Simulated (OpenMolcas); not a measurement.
# Nb²⁺ among point charges: CASSCF levels and susceptibility, part 2 of 2

Aim: the splitting of the states of Nb²⁺ in the field of 6 point charges, its lowest levels with spin-orbit coupling and its magnetic susceptibility.

OpenMolcas 26.06; ANO-RCC-VDZP, DKH2, active space 3 electrons in 5 orbitals (4d), orbitals: per spin and parity. Surroundings: 6 point charges of -1.7 e arranged as a tetragonal octahedron (D4h), 1.99 Å from the ion, with the axial distance 1.871 Å. The active orbitals were held to one l.

## 5. State interaction with spin-orbit coupling

The input, a.inp:

```
&RASSI
NrOfJobIphs=2 10 40
1 2 3 4 5 6 7 8 9 10
1 2 3 4 5 6 7 8 9 10 11 12 13 14 15 16 17 18 19 20 21 22 23 24 25 26 27
28 29 30 31 32 33 34 35 36 37 38 39 40
IphNames
JOB001
JOB002
EJob
SpinOrbit
DIPRint=1.0
SOCoupling=1000.0
Subsets=2
Property=9
'ANGMOM' 1 'ANGMOM' 2 'ANGMOM' 3 'MLTPL  1' 1 'MLTPL  1' 2 'MLTPL  1' 3
'AMFI' 1 'AMFI' 2 'AMFI' 3
SOProperty=3
'ANGMOM' 1 'ANGMOM' 2 'ANGMOM' 3
```

Started as:

```sh
$ OMP_NUM_THREADS=1 MOLCAS_MEM=1689 MOLCAS_PROJECT=a pymolcas a.inp > a.log
```

The log of the run:

```text
SPIN-FREE ENERGIES:
  (Shifted by EMIN (a.u.) =      -3821.8610769696)

 SF State       Relative EMIN(au)   Rel lowest level(eV)    D:o, cm**(-1)      L_eff

     1             0.0000000000        0.0000000000              0.0000         2.7
    11             0.0443676411        1.2073050186           9737.5717         3.7
    12             0.0443676411        1.2073050186           9737.5717         3.7
    13             0.0459761160        1.2510738504          10090.5911         3.7
    14             0.0464754449        1.2646612815          10200.1811         3.7
    15             0.0480781765        1.3082738298          10551.9401         3.7
    16             0.0728881018        1.9833862915          15997.0893         3.2
    17             0.0758528393        2.0640609081          16647.7739         3.4
    18             0.0758528393        2.0640609081          16647.7739         3.4
     2             0.0918628456        2.4997153722          20161.5642         2.8
     3             0.0956012578        2.6014427526          20982.0508         2.6
     4             0.0956012578        2.6014427526          20982.0508         2.6
     5             0.1238585464        3.3703627472          27183.8088         2.0
     6             0.1238585464        3.3703627472          27183.8088         2.0
    19             0.1343893873        3.6569215263          29495.0612         3.8
    20             0.1373066282        3.7363036929          30135.3216         4.2
    21             0.1373066282        3.7363036929          30135.3216         4.2
    22             0.1413188362        3.8454814345          31015.8995         3.6
    23             0.1432026860        3.8967436007          31429.3567         3.9
    24             0.1469208554        3.9979201435          32245.4006         3.4
     7             0.1476368518        4.0174033975          32402.5436         1.9
    25             0.1482771268        4.0348261682          32543.0677         3.6
    26             0.1524862274        4.1493616296          33466.8585         3.1
    27             0.1524862274        4.1493616296          33466.8585         3.1
    28             0.1627207837        4.4278580942          35713.0840         3.9
    29             0.1627207837        4.4278580942          35713.0840         3.9
    30             0.1802202603        4.9040431132          39553.7752         2.6
    31             0.1802202603        4.9040431132          39553.7752         2.6
    32             0.1853811581        5.0444782959          40686.4613         2.9
    33             0.1878122946        5.1106328888          41220.0341         3.7
    34             0.1999305654        5.4403878370          43879.6871         2.7
    35             0.2147310996        5.8431308892          47128.0289         2.4
     8             0.2250851859        6.1248799310          49400.4882         2.2
     9             0.2341486176        6.3715084728          51389.6815         2.4
    10             0.2341486176        6.3715084728          51389.6815         2.4
    36             0.2373300925        6.4580808150          52087.9346         2.3
    37             0.2636595524        7.1745419188          57866.5831         4.3
    38             0.2696378807        7.3372205176          59178.6745         4.0
    39             0.2696378814        7.3372205367          59178.6746         4.0
    40             0.2778228201        7.5599440658          60975.0610         3.6
Eigenvalues of complex Hamiltonian:
   -----------------------------------
  (Shifted by EMIN (a.u.) =      -3821.8610769696)

 SO State       Relative EMIN(au)   Rel lowest level(eV)    D:o, cm**(-1)     J-value

     1            -0.0001287548        0.0000000000              0.0000         2.4
     2            -0.0001287548        0.0000000000              0.0000         2.4
     3            -0.0001257441        0.0000819242              0.6608         2.7
     4            -0.0001257441        0.0000819242              0.6608         2.7
     5             0.0437294084        1.1934414193           9625.7542         2.8
     6             0.0437294084        1.1934414193           9625.7542         2.8
     7             0.0444896581        1.2141288674           9792.6097         2.6
     8             0.0444896581        1.2141288674           9792.6097         2.6
     9             0.0458849706        1.2520972545          10098.8454         3.4
    10             0.0458849706        1.2520972545          10098.8454         3.4
    11             0.0462865782        1.2630255526          10186.9881         2.6
    12             0.0462865782        1.2630255526          10186.9881         2.6
    13             0.0480143760        1.3100413258          10566.1959         2.5
    14             0.0480143760        1.3100413258          10566.1959         2.5
    15             0.0726511005        1.9804407518          15973.3319         2.7
    16             0.0726511005        1.9804407518          15973.3319         2.7
    17             0.0757153238        2.0638225164          16645.8512         3.1
    18             0.0757153238        2.0638225164          16645.8512         3.1
    19             0.0759259787        2.0695547281          16692.0846         3.1
    20             0.0759259787        2.0695547281          16692.0846         3.1
    21             0.0917470601        2.5000682855          20164.4106         2.6
    22             0.0917470601        2.5000682855          20164.4106         2.6
    23             0.0918791478        2.5036625756          20193.4005         2.4
    24             0.0918791478        2.5036625756          20193.4005         2.4
    25             0.0952173587        2.5944999202          20926.0531         2.5
    26             0.0952173587        2.5944999202          20926.0531         2.5
    27             0.0955876923        2.6045772117          21007.3319         2.9
    28             0.0955876923        2.6045772117          21007.3319         2.9
    29             0.0958321943        2.6112304504          21060.9939         2.9
    30             0.0958321943        2.6112304504          21060.9939         2.9
    31             0.0960595964        2.6174183761          21110.9029         2.7
    32             0.0960595964        2.6174183761          21110.9029         2.7
    33             0.1232245402        3.3566141553          27072.9190         1.4
    34             0.1232245402        3.3566141553          27072.9190         1.4
    35             0.1236433982        3.3680118613          27164.8476         1.9
    36             0.1236433982        3.3680118613          27164.8476         1.9
    37             0.1240584454        3.3793058713          27255.9400         1.9
    38             0.1240584454        3.3793058713          27255.9400         1.9
    39             0.1244950237        3.3911857718          27351.7578         1.4
    40             0.1244950237        3.3911857718          27351.7578         1.4
    41             0.1343737049        3.6599983800          29519.8777         3.0
Weights of the five most important spin-orbit-free states for each spin-orbit state.

 SO State  Total energy (au)           Spin-free states, spin, and weights
 -------------------------------------------------------------------------------------------------------
    1        -0.000129       1 1.5  0.9986    2 1.5  0.0005   18 0.5  0.0002   17 0.5  0.0002    3 1.5  0.0001
    2        -0.000129       1 1.5  0.9986    2 1.5  0.0005   17 0.5  0.0002   18 0.5  0.0002    4 1.5  0.0001
    3        -0.000126       1 1.5  0.9987   16 0.5  0.0003    3 1.5  0.0003    4 1.5  0.0003   23 0.5  0.0001
    4        -0.000126       1 1.5  0.9987   16 0.5  0.0003    4 1.5  0.0003    3 1.5  0.0003   23 0.5  0.0001
    5         0.043729      11 0.5  0.4867   12 0.5  0.4867   15 0.5  0.0135   14 0.5  0.0099    3 1.5  0.0006
    6         0.043729      11 0.5  0.4867   12 0.5  0.4867   15 0.5  0.0135   14 0.5  0.0099    3 1.5  0.0006
    7         0.044490      12 0.5  0.4608   11 0.5  0.4608   13 0.5  0.0760   16 0.5  0.0005    4 1.5  0.0004
    8         0.044490      12 0.5  0.4608   11 0.5  0.4608   13 0.5  0.0760   16 0.5  0.0005    4 1.5  0.0004
    9         0.045885      13 0.5  0.9200   12 0.5  0.0375   11 0.5  0.0375    2 1.5  0.0017   16 0.5  0.0014
   10         0.045885      13 0.5  0.9200   12 0.5  0.0375   11 0.5  0.0375    2 1.5  0.0017   16 0.5  0.0014
   11         0.046287      14 0.5  0.9716   15 0.5  0.0182   11 0.5  0.0036   12 0.5  0.0036    4 1.5  0.0007
   12         0.046287      14 0.5  0.9716   15 0.5  0.0182   11 0.5  0.0036   12 0.5  0.0036    4 1.5  0.0007
```

These steps took 9.8 s in all on 1 thread of Arm Neoverse V1, shared host.

Spin-free states, with their symmetry labels:

| state | degeneracy | E (cm-1) | free-ion L (%) |
| --- | --- | --- | --- |
| 4B1 | 1 | 0 | F (100) |
| 2E | 2 | 9738 | H (39) |
| 2B1 | 1 | 10091 | G (54) |
| 2A1 | 1 | 10200 | G (54) |
| 2A2 | 1 | 10552 | H (38) |
| 2B2 | 1 | 15997 | D (50) |
| 2E | 2 | 16648 | D (44) |
| 4B2 | 1 | 20162 | F (100) |
| 4E | 2 | 20982 | F (85) |
| 4E | 2 | 27184 | P (53) |
| 2A1 | 1 | 29495 | G (94) |
| 2E | 2 | 30135 | H (58) |
| 2A2 | 1 | 31016 | H (42) |
| 2B2 | 1 | 31429 | G (53) |
| 2B1 | 1 | 32245 | D (44) |
| 4A2 | 1 | 32403 | P (61) |
| 2A1 | 1 | 32543 | H (48) |
| 2E | 2 | 33467 | G (28) |
| 2E | 2 | 35713 | H (48) |
| 2E | 2 | 39554 | F (49) |
| 2B1 | 1 | 40686 | F (56) |
| 2A2 | 1 | 41220 | H (51) |
| 2B2 | 1 | 43880 | F (64) |
| 2B1 | 1 | 47128 | D (63) |

With spin-orbit coupling:

```
E (cm-1)  Degeneracy  Label  2S+1               g
     0.0           2   E1/2     4  0.00 0.00 5.84
     0.7           2   E3/2     4  1.95 3.91 3.91
    9626           2   E1/2     2  0.17 0.17 0.48
    9793           2   E3/2     2  1.27 1.27 3.78
   10099           2   E3/2     2  1.51 3.15 3.15
   10187           2   E1/2     2  0.66 1.62 1.62
   10566           2   E1/2     2  1.57 1.57 2.87
   15973           2   E3/2     2  1.23 1.23 1.53
   16646           2   E3/2     2  0.80 0.80 3.75
   16692           2   E1/2     2  0.07 0.07 0.07
   20164           2   E3/2     4  2.02 3.53 3.53
   20193           2   E1/2     4  0.00 0.00 6.04
   20926           2   E1/2     4  0.09 0.09 4.88
   21007           2   E1/2     4  0.01 0.01 1.03
   21061           2   E3/2     4  1.68 2.11 2.11
   21111           2   E3/2     4  2.42 2.42 5.63
   27073           2   E3/2     4  0.45 0.45 4.38
   27165           2   E3/2     4  0.39 0.43 0.43
   27256           2   E1/2     4  0.61 0.61 3.47
   27352           2   E1/2     4  0.66 0.66 7.45
   29520           2   E1/2     2  2.30 2.31 2.31
   30056           2   E1/2     2  0.31 0.31 0.65
   30262           2   E3/2     2  0.16 0.16 3.36
   31052           2   E1/2     2  1.89 1.89 2.01
```

The table of states holds 24 of 37 computed; the rest, higher up, is left out. Principal g values are given for doublets only; a zero marks a field direction without first-order Zeeman splitting.

Powder χT (cm³ K/mol): 1.77 at 2 K, 1.78 at 5 K, 1.79 at 10 K, 1.79 at 20 K, 1.79 at 50 K, 1.79 at 100 K, 1.80 at 150 K, 1.80 at 200 K, 1.81 at 250 K, 1.81 at 300 K.

## 6. Summary of results

The summary covers parts 1 to 2.

| quantity | value |
| --- | --- |
| method | CASSCF |
| spin-free ground state | 4B1, 1-fold in its orbital part |
| first state of the same spin within the active space | 4B2 at 20200 cm⁻¹ |
| lowest level | 2-fold E1/2, g = 0.00, 0.00, 5.84 |
| next level | 0.7 cm⁻¹ |
| χT at 300 K | 1.81 cm³ K/mol |
| effective moment at 300 K | 3.81 μB |

The spin-free ground state (4B1) comes to 100 % from free-ion F terms and keeps the highest spin of the shell. χT at 300 K is 1.81, against 1.88 cm³ K/mol for the spin alone; near agreement at one temperature doesn't show that the orbital moment is quenched. The field of point charges can differ much from that of real complexes. This is an electrostatic model: the charges have no orbitals.
